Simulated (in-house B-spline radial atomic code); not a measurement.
# No¹⁷⁺: excited configurations

Aim: the energies of several excited configurations of No¹⁷⁺ above a reference configuration, each from its own self-consistent run.

The numbers are computed with in-house B-spline radial atomic code version 1 (Dirac-Hartree-Fock, average of configuration, Fermi nucleus, basis-set limit), except any that are marked as measured or tabulated.

## Step 1: The system

```
element       : nobelium (Z = 102)
charge        : +17
electrons     : 85
configuration : [Xe] 4f14 5d10 5f5 6s2
Hamiltonian   : Dirac-Coulomb
nucleus       : Fermi, rms radius 5.899 fm
```

The outer shells:

[Xe] 4f14 5d10 5f5 6s2
```
[Xe] core
4f [↑↓][↑↓][↑↓][↑↓][↑↓][↑↓][↑↓]
5d [↑↓][↑↓][↑↓][↑↓][↑↓]
5f [↑ ][↑ ][↑ ][↑ ][↑ ][  ][  ]
6s [↑↓]
```

The boxes draw the filling by Hund's rule, which heavy ions in jj coupling don't follow; these runs average over all states of the configuration.

Settings of the run:

```ini
Z = 102
electrons = 85.0
configuration = [Xe] 4f14 5d10 5f5 6s2
hamiltonian = dirac
method = hf
spin_polarised = False
nucleus = fermi
rms_radius = 5.8989240695087215
mass_number = 259
atomic_mass = 259.100998364
speed_of_light = 137.035999084
```

The reference is known from an earlier run: -36650.933202 hartree in all. Up to eight levels, counted from the top:

| orbital | occupation | energy (eV) | <r> (bohr) |
| --- | --- | --- | --- |
| 5s1/2 | 2 | -863.69 | 0.5437 |
| 5p1/2 | 2 | -772.88 | 0.5582 |
| 5p3/2 | 4 | -656.44 | 0.6295 |
| 5d3/2 | 4 | -518.91 | 0.6693 |
| 5d5/2 | 6 | -500.62 | 0.6917 |
| 6s1/2 | 2 | -371.08 | 1.032 |
| 5f5/2 | 2.14286 | -345.33 | 0.7880 |
| 5f7/2 | 2.85714 | -341.88 | 0.7991 |

## Step 2: [Xe] 4f14 5d9 5f5 6s2 7f1

The settings differ from step 1 so:

```diff
@@ -2,3 +2,3 @@
 electrons = 85.0
-configuration = [Xe] 4f14 5d10 5f5 6s2
+configuration = [Xe] 4f14 5d9 5f5 6s2 7f1
 hamiltonian = dirac
```

Results of the run (chosen fields of its result record, rounded):

```text
{
  "status": "converged",
  "iterations": 9,
  "energy [hartree]": {"total": -36637.1753588, "kinetic": 47844.5237032, "nuclear": -96180.4904431, "coulomb": 12245.039419, "exact_exchange": -546.248037909},
  "breit [hartree]": {"gaunt": 61.60959, "retardation": -6.395435, "frequency_dependence": -1.655778},
  "qed [hartree]": {"self_energy": 54.02107, "uehling": -16.03138, "wichmann_kroll": 0.9476638},
  "recoil [hartree]": 0.04152814,
  "total_with_corrections [hartree]": -36544.6381018,
  "orbitals [hartree, bohr; first row names the columns]": [
    ["name", "occ", "eps", "<r>"],
    ["1s1/2", 2.0, -5541.0591, 0.01162],
    ["2s1/2", 2.0, -1097.2082, 0.047827],
    ["2p1/2", 2.0, -1061.7317, 0.038106],
    ["2p3/2", 4.0, -823.16339, 0.049762],
    ["3s1/2", 2.0, -299.7758, 0.12522],
    ["3p1/2", 2.0, -283.46437, 0.11692],
    ["3p3/2", 4.0, -226.53357, 0.13765],
    ["3d3/2", 4.0, -201.4897, 0.11813],
    ["3d5/2", 6.0, -190.80127, 0.12405],
    ["4s1/2", 2.0, -92.79343, 0.26958],
    ["4p1/2", 2.0, -85.131755, 0.26643],
    ["4p3/2", 4.0, -69.323058, 0.30439],
    ["4d3/2", 4.0, -57.355383, 0.29786],
    ["4d5/2", 6.0, -54.564385, 0.30877],
    ["5s1/2", 2.0, -32.457269, 0.54209],
    ["5p1/2", 2.0, -29.095159, 0.55617],
    ["5p3/2", 4.0, -24.774096, 0.6266],
    ["4f5/2", 6.0, -38.80807, 0.29031],
    ["4f7/2", 8.0, -38.03279, 0.29545],
    ["5d3/2", 3.6, -19.74247, 0.66438],
    ["5d5/2", 5.4, -19.060607, 0.68611],
    ["5f5/2", 2.1429, -13.283788, 0.77577],
    ["5f7/2", 2.8571, -13.151198, 0.78637],
    ["6s1/2", 2.0, -14.106463, 1.0195],
    ["7f5/2", 0.42857, -4.8503385, 2.49],
    ["7f7/2", 0.57143, -4.824904, 2.5046]
  ],
  "sum_r [bohr^k]": {"-1": 943.2988, "1": 31.33121, "2": 24.09314},
  "energy_minus_base [hartree]": 13.7578431,
  "energy_minus_base_with_corrections [hartree]": 13.7471636
}
```

Run time: 2.5 s. Hardware: 1 thread, shared host.

energy_minus_base is the energy less that of the reference run.

## Step 3: [Xe] 4f14 5d10 5f4 6s2 8p1

The settings differ from step 2 so:

```diff
@@ -2,3 +2,3 @@
 electrons = 85.0
-configuration = [Xe] 4f14 5d9 5f5 6s2 7f1
+configuration = [Xe] 4f14 5d10 5f4 6s2 8p1
 hamiltonian = dirac
```

From the record:

```text
{
  "status": "converged",
  "iterations": 9,
  "energy [hartree]": {"total": -36643.1613071, "kinetic": 47851.5258415, "nuclear": -96198.5862901, "coulomb": 12251.55594, "exact_exchange": -547.656798494},
  "breit [hartree]": {"gaunt": 61.632, "retardation": -6.39883, "frequency_dependence": -1.656098},
  "qed [hartree]": {"self_energy": 54.02157, "uehling": -16.03114, "wichmann_kroll": 0.9476517},
  "recoil [hartree]": 0.04152916,
  "total_with_corrections [hartree]": -36550.6046229,
  "orbitals [hartree, bohr; first row names the columns]": [
    ["name", "occ", "eps", "<r>"],
    ["1s1/2", 2.0, -5540.8803, 0.01162],
    ["2s1/2", 2.0, -1097.0607, 0.047829],
    ["2p1/2", 2.0, -1061.5753, 0.038107],
    ["2p3/2", 4.0, -823.01999, 0.049764],
    ["3s1/2", 2.0, -299.69677, 0.12523],
    ["3p1/2", 2.0, -283.38017, 0.11693],
    ["3p3/2", 4.0, -226.45712, 0.13766],
    ["3d3/2", 4.0, -201.40446, 0.11814],
    ["3d5/2", 6.0, -190.71922, 0.12405],
    ["4s1/2", 2.0, -92.732284, 0.26958],
    ["4p1/2", 2.0, -85.071831, 0.26642],
    ["4p3/2", 4.0, -69.262023, 0.30441],
    ["4d3/2", 4.0, -57.298868, 0.29754],
    ["4d5/2", 6.0, -54.508147, 0.30841],
    ["5s1/2", 2.0, -32.446607, 0.54257],
    ["5p1/2", 2.0, -29.098875, 0.55674],
    ["5p3/2", 4.0, -24.78979, 0.62719],
    ["4f5/2", 6.0, -38.742173, 0.29041],
    ["4f7/2", 8.0, -37.966928, 0.29554],
    ["5d3/2", 4.0, -19.703376, 0.66558],
    ["5d5/2", 6.0, -19.022162, 0.68747],
    ["5f5/2", 1.7143, -13.299696, 0.77741],
    ["5f7/2", 2.2857, -13.168546, 0.78809],
    ["6s1/2", 2.0, -14.125081, 1.0202],
    ["8p1/2", 0.33333, -4.9976418, 2.6829],
    ["8p3/2", 0.66667, -4.6996449, 2.8545]
  ],
  "sum_r [bohr^k]": {"-1": 943.4762, "1": 31.54928, "2": 25.64318},
  "energy_minus_base [hartree]": 7.77189484,
  "energy_minus_base_with_corrections [hartree]": 7.7806425
}
```

Run time: 2.4 s. Hardware: 1 thread, shared host.

Radial density 4πr²n(r) and radial functions P(r) = rR(r):

```csv
r (bohr),4πr²n,5f7/2,8p3/2
0.00156,66.86,0.0000,0.0029
0.00248,103.4,0.0000,0.0065
0.00393,142.9,0.0000,0.0141
0.00623,167.9,0.0001,0.0293
0.00989,161.3,0.0003,0.0565
0.0157,145.5,0.0015,0.0955
0.0249,175.9,0.0075,0.1264
0.0394,200.7,0.0328,0.0934
0.0626,165.6,0.1220,-0.0529
0.0992,201.2,0.3463,-0.1724
0.157,139.1,0.6594,0.0291
0.250,151.9,0.6082,0.2269
0.396,70.37,-0.2763,-0.2050
0.628,48.57,-1.2189,-0.1085
0.996,14.54,-0.9735,0.4158
1.58,1.030,-0.2317,-0.5142
2.50,0.2830,-0.0098,0.4517
3.97,0.1746,0.0000,0.4496
6.30,7.736e-05,0.0000,0.0101
9.99,3.814e-10,0.0000,0.0000
```

On the record's full grid the radial density has clear maxima near r = 0.0078, 0.039, 0.099, 0.25, 3.1 bohr.

## Step 4: [Xe] 4f14 5d10 5f4 5g1 6s2

The settings differ from step 3 so:

```diff
@@ -2,3 +2,3 @@
 electrons = 85.0
-configuration = [Xe] 4f14 5d10 5f4 6s2 8p1
+configuration = [Xe] 4f14 5d10 5f4 5g1 6s2
 hamiltonian = dirac
```

From the record:

```text
{
  "status": "converged",
  "iterations": 9,
  "energy [hartree]": {"total": -36645.866117, "kinetic": 47853.386796, "nuclear": -96244.0272867, "coulomb": 12292.6603853, "exact_exchange": -547.886011633},
  "breit [hartree]": {"gaunt": 61.62371, "retardation": -6.397652, "frequency_dependence": -1.655833},
  "qed [hartree]": {"self_energy": 54.01986, "uehling": -16.03078, "wichmann_kroll": 0.94763},
  "recoil [hartree]": 0.04153133,
  "total_with_corrections [hartree]": -36553.3176488,
  "orbitals [hartree, bohr; first row names the columns]": [
    ["name", "occ", "eps", "<r>"],
    ["1s1/2", 2.0, -5540.429, 0.01162],
    ["2s1/2", 2.0, -1096.5969, 0.047828],
    ["2p1/2", 2.0, -1061.1143, 0.038107],
    ["2p3/2", 4.0, -822.55538, 0.049763],
    ["3s1/2", 2.0, -299.21448, 0.12522],
    ["3p1/2", 2.0, -282.89963, 0.11693],
    ["3p3/2", 4.0, -225.97227, 0.13765],
    ["3d3/2", 4.0, -200.92404, 0.11813],
    ["3d5/2", 6.0, -190.23748, 0.12405],
    ["4s1/2", 2.0, -92.225334, 0.26956],
    ["4p1/2", 2.0, -84.5658, 0.26641],
    ["4p3/2", 4.0, -68.752457, 0.30439],
    ["4d3/2", 4.0, -56.79171, 0.29752],
    ["4d5/2", 6.0, -54.000055, 0.30839],
    ["5s1/2", 2.0, -31.936971, 0.54296],
    ["5p1/2", 2.0, -28.592779, 0.55726],
    ["5p3/2", 4.0, -24.294683, 0.62819],
    ["4f5/2", 6.0, -38.238086, 0.29038],
    ["4f7/2", 8.0, -37.462366, 0.29552],
    ["5d3/2", 4.0, -19.2208, 0.66733],
    ["5d5/2", 6.0, -18.543795, 0.68951],
    ["5f5/2", 1.7143, -12.850135, 0.78324],
    ["5f7/2", 2.2857, -12.721519, 0.79419],
    ["5g7/2", 0.44444, -7.5174781, 1.0978],
    ["5g9/2", 0.55556, -7.5184257, 1.0998],
    ["6s1/2", 2.0, -13.727987, 1.0277]
  ],
  "sum_r [bohr^k]": {"-1": 943.9217, "1": 29.91401, "2": 18.45896},
  "energy_minus_base [hartree]": 5.06708488,
  "energy_minus_base_with_corrections [hartree]": 5.06761658
}
```

Wall time 2.6 s (1 thread, shared host).

## Step 5: Run with [Xe] 4f13 5d10 5f6 6s2

The settings differ from step 4 so:

```diff
@@ -2,3 +2,3 @@
 electrons = 85.0
-configuration = [Xe] 4f14 5d10 5f4 5g1 6s2
+configuration = [Xe] 4f13 5d10 5f6 6s2
 hamiltonian = dirac
```

From the record:

```text
{
  "status": "converged",
  "iterations": 9,
  "energy [hartree]": {"total": -36626.5862918, "kinetic": 47837.2775502, "nuclear": -96159.6024771, "coulomb": 12240.8091019, "exact_exchange": -545.070466794},
  "breit [hartree]": {"gaunt": 61.62076, "retardation": -6.399217, "frequency_dependence": -1.656708},
  "qed [hartree]": {"self_energy": 54.02719, "uehling": -16.03234, "wichmann_kroll": 0.9477221},
  "recoil [hartree]": 0.04153537,
  "total_with_corrections [hartree]": -36534.0373497,
  "orbitals [hartree, bohr; first row names the columns]": [
    ["name", "occ", "eps", "<r>"],
    ["1s1/2", 2.0, -5541.2797, 0.01162],
    ["2s1/2", 2.0, -1097.5032, 0.04783],
    ["2p1/2", 2.0, -1062.0069, 0.038108],
    ["2p3/2", 4.0, -823.4654, 0.049765],
    ["3s1/2", 2.0, -300.17646, 0.12521],
    ["3p1/2", 2.0, -283.85702, 0.11692],
    ["3p3/2", 4.0, -226.92262, 0.13763],
    ["3d3/2", 4.0, -201.87093, 0.11811],
    ["3d5/2", 6.0, -191.18496, 0.12402],
    ["4s1/2", 2.0, -92.945308, 0.26903],
    ["4p1/2", 2.0, -85.281745, 0.26581],
    ["4p3/2", 4.0, -69.373893, 0.30349],
    ["4d3/2", 4.0, -57.404799, 0.2964],
    ["4d5/2", 6.0, -54.589099, 0.30715],
    ["5s1/2", 2.0, -32.14903, 0.54021],
    ["5p1/2", 2.0, -28.797474, 0.55413],
    ["5p3/2", 4.0, -24.434858, 0.62468],
    ["4f5/2", 5.5714, -38.954545, 0.28823],
    ["4f7/2", 7.4286, -38.169456, 0.29325],
    ["5d3/2", 4.0, -19.358843, 0.66275],
    ["5d5/2", 6.0, -18.668569, 0.68486],
    ["5f5/2", 2.5714, -12.880923, 0.7762],
    ["5f7/2", 3.4286, -12.747643, 0.78733],
    ["6s1/2", 2.0, -13.733636, 1.0253]
  ],
  "sum_r [bohr^k]": {"-1": 943.094, "1": 29.93548, "2": 18.17488},
  "energy_minus_base [hartree]": 24.3469101,
  "energy_minus_base_with_corrections [hartree]": 24.3479157
}
```

Run time: 2 s. Hardware: 1 thread, shared host.

## Step 6: Configuration [Xe] 4f13 5d10 5f5 6s2 8p1

The settings differ from step 5 so:

```diff
@@ -2,3 +2,3 @@
 electrons = 85.0
-configuration = [Xe] 4f13 5d10 5f6 6s2
+configuration = [Xe] 4f13 5d10 5f5 6s2 8p1
 hamiltonian = dirac
```

From the record:

```text
{
  "status": "converged",
  "iterations": 9,
  "energy [hartree]": {"total": -36618.6493461, "kinetic": 47830.8604458, "nuclear": -96083.0577573, "coulomb": 12177.3751406, "exact_exchange": -543.827175324},
  "breit [hartree]": {"gaunt": 61.62791, "retardation": -6.400128, "frequency_dependence": -1.657191},
  "qed [hartree]": {"self_energy": 54.03089, "uehling": -16.03315, "wichmann_kroll": 0.9477701},
  "recoil [hartree]": 0.04154141,
  "total_with_corrections [hartree]": -36526.091698,
  "orbitals [hartree, bohr; first row names the columns]": [
    ["name", "occ", "eps", "<r>"],
    ["1s1/2", 2.0, -5542.0422, 0.01162],
    ["2s1/2", 2.0, -1098.2915, 0.04783],
    ["2p1/2", 2.0, -1062.7892, 0.038108],
    ["2p3/2", 4.0, -824.25512, 0.049766],
    ["3s1/2", 2.0, -300.9856, 0.12521],
    ["3p1/2", 2.0, -284.66457, 0.11692],
    ["3p3/2", 4.0, -227.72929, 0.13762],
    ["3d3/2", 4.0, -202.67599, 0.11811],
    ["3d5/2", 6.0, -191.99065, 0.12401],
    ["4s1/2", 2.0, -93.727727, 0.26898],
    ["4p1/2", 2.0, -86.063907, 0.26575],
    ["4p3/2", 4.0, -70.147561, 0.3034],
    ["4d3/2", 4.0, -58.178519, 0.29628],
    ["4d5/2", 6.0, -55.360761, 0.30702],
    ["5s1/2", 2.0, -32.860994, 0.5391],
    ["5p1/2", 2.0, -29.499271, 0.55273],
    ["5p3/2", 4.0, -25.106586, 0.6224],
    ["4f5/2", 5.5714, -39.727313, 0.28809],
    ["4f7/2", 7.4286, -38.941304, 0.2931],
    ["5d3/2", 4.0, -19.99856, 0.65911],
    ["5d5/2", 6.0, -19.299446, 0.68076],
    ["5f5/2", 2.1429, -13.497693, 0.76605],
    ["5f7/2", 2.8571, -13.360173, 0.77671],
    ["6s1/2", 2.0, -14.22567, 1.014],
    ["8p1/2", 0.33333, -5.0167252, 2.673],
    ["8p3/2", 0.66667, -4.7169394, 2.8443]
  ],
  "sum_r [bohr^k]": {"-1": 942.3436, "1": 31.80819, "2": 25.86997},
  "energy_minus_base [hartree]": 32.2838558,
  "energy_minus_base_with_corrections [hartree]": 32.2935674
}
```

It took 2.4 s on 1 thread, shared host.

## Step 7: Energies above the reference

| net move | configuration | energy above the reference (eV) | with Breit, QED, recoil (eV) | largest <r> (bohr) |
| --- | --- | --- | --- | --- |
| 5f → 5g | [Xe] 4f14 5d10 5f4 5g1 6s2 | 137.88 | 137.90 | 1.10 |
| 5f → 8p | [Xe] 4f14 5d10 5f4 6s2 8p1 | 211.48 | 211.72 | 2.85 |
| 5d → 7f | [Xe] 4f14 5d9 5f5 6s2 7f1 | 374.37 | 374.08 | 2.50 |
| 4f → 5f | [Xe] 4f13 5d10 5f6 6s2 | 662.51 | 662.54 | 1.03 |
| 4f → 8p | [Xe] 4f13 5d10 5f5 6s2 8p1 | 878.49 | 878.75 | 2.84 |

Quantum defects of the promoted electron, δ = n − ζ/√(−2ε) with ζ = 18 and ε its orbital energy in hartree:

| promotion | δ |
| --- | --- |
| 5f → 8p | 2.190 |
| 5d → 7f | 1.212 |
| 4f → 8p | 2.201 |

**Reading.** The energies run from 137.88 eV (5f → 5g) to 878.49 eV (4f → 8p). Koopmans' estimate of the ionisation threshold is 341.88 eV; 3 configurations exceed it by over 2 % and could autoionise. Two partly filled shells share a symmetry and can mix in the average, which may lower the energy, for: 5d → 7f; 4f → 5f; 4f → 8p. These are averages over configurations, without correlation, not spectroscopic levels.
